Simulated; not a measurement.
**Ta5C: a trial structure relaxed**

The task: take a trial cell of Ta5C to zero force and stress.

Computed with an electronic-structure code (DFT PBE, scalar-relativistic, plane waves, PAW, unless a step's input says otherwise).

**1. The starting structure**

It takes space group P6/mmm (No. 191, hexagonal). Conventional cell: a = 5.141 Å, b = 5.141 Å, c = 4.146 Å, α = 90.00°, β = 90.00°, γ = 120.00°. Ta (site symmetry -6m2) has 9 Ta at 2.55 to 2.97 Å and 3 C at 2.97 Å in its first shell of neighbours. Ta (site symmetry mmm) has 8 Ta at 2.55 to 2.57 Å and 4 C at 3.30 Å in its first shell of neighbours. Around C (site symmetry 6/mmm) lie 18 Ta at 2.97 to 3.30 Å.

Structure file:

```
CELL_PARAMETERS angstrom
5.14105 0.00000 0.00000
-2.57053 4.45228 0.00000
0.00000 0.00000 4.14574
ATOMIC_POSITIONS crystal
Ta 0.66667 0.33333 0.00000
Ta 0.50000 0.00000 0.50000
Ta 0.50000 0.50000 0.50000
Ta 0.00000 0.50000 0.50000
Ta 0.33333 0.66667 0.00000
C 0.00000 0.00000 0.00000
```

The cell is invented: species swapped into a database cell of SrAg5 (P6/mmm, No. 191), with C on the Sr sites and Ta on the Ag sites. The dimensions are guesses.

**2. Probe: one point on a coarse mesh**

The input, input.yaml:

```yaml
crystal:
  lattice:
    - [5.14105472, 0.0, 0.0]
    - [-2.57052736, 4.45228399, 0.0]
    - [0.0, 0.0, 4.14573936]
  atoms:
    - { symbol: Ta, position: [0.66666667, 0.33333333, 0.0] }
    - { symbol: Ta, position: [0.5, 0.0, 0.5] }
    - { symbol: Ta, position: [0.5, 0.5, 0.5] }
    - { symbol: Ta, position: [0.0, 0.5, 0.5] }
    - { symbol: Ta, position: [0.33333333, 0.66666667, 0.0] }
    - { symbol: C, position: [0.0, 0.0, 0.0] }
basis:
  ecutwfc: 420
kpoints:
  mp_grid: { grid: [6, 6, 4] }
hamiltonian:
  xc: pbe
scf:
  occupations: { method: gaussian, width: 0.1 }
  lower_state_search: "off"
output:
  forces: true
  stress: true
  eigenvalues: true
```

On the command line:

```bash
dft run input.yaml --threads 1 --pin off --max-ram 2560MiB --backend cpu --events-out ev --progress --plain --runs-dir out
```

Output, shortened:

```text
[...]
SCF converged after 8 iterations
Free energy (F): -49897.683113 eV
[...]
E sigma→0 (E₀):  -49897.665025 eV
Entropy (-TS):   -0.036177 eV (-6.029 meV/atom)
Fermi energy:    18.586218 eV
[...]
--- Forces (eV/Å), atoms counted from 1 ---
  atom   1  Ta     0.00000000     0.00000000     0.00000000
  atom   2  Ta     0.00000000    -0.00000000     0.00000000
  atom   3  Ta     0.00000000     0.00000000     0.00000000
  atom   4  Ta     0.00000000    -0.00000000     0.00000000
  atom   5  Ta     0.00000000    -0.00000000     0.00000000
  atom   6  C     -0.00000000     0.00000000     0.00000000
[...]
--- Stress (GPa, compression-positive) ---
       44.903767      -0.000000       0.000000
       -0.000000      44.903767       0.000000
        0.000000       0.000000      70.611759
  P = ⅓ Tr σ = 53.4731 GPa (534.731 kbar)
--- Band table (eV; the first three rows and the last of 21) ---
[...]
```

Wall time 11 s (1 thread of Intel Xeon at 2.50GHz (Skylake/Cascade Lake), shared host); peak memory 0.39 GiB.

From the probe: pressure 53.5 GPa, largest force 0.00 eV/Å, gap on this mesh none (metal). A guess like this is first relaxed loosely on the coarse mesh.

(Continued in part 2 of 3.)
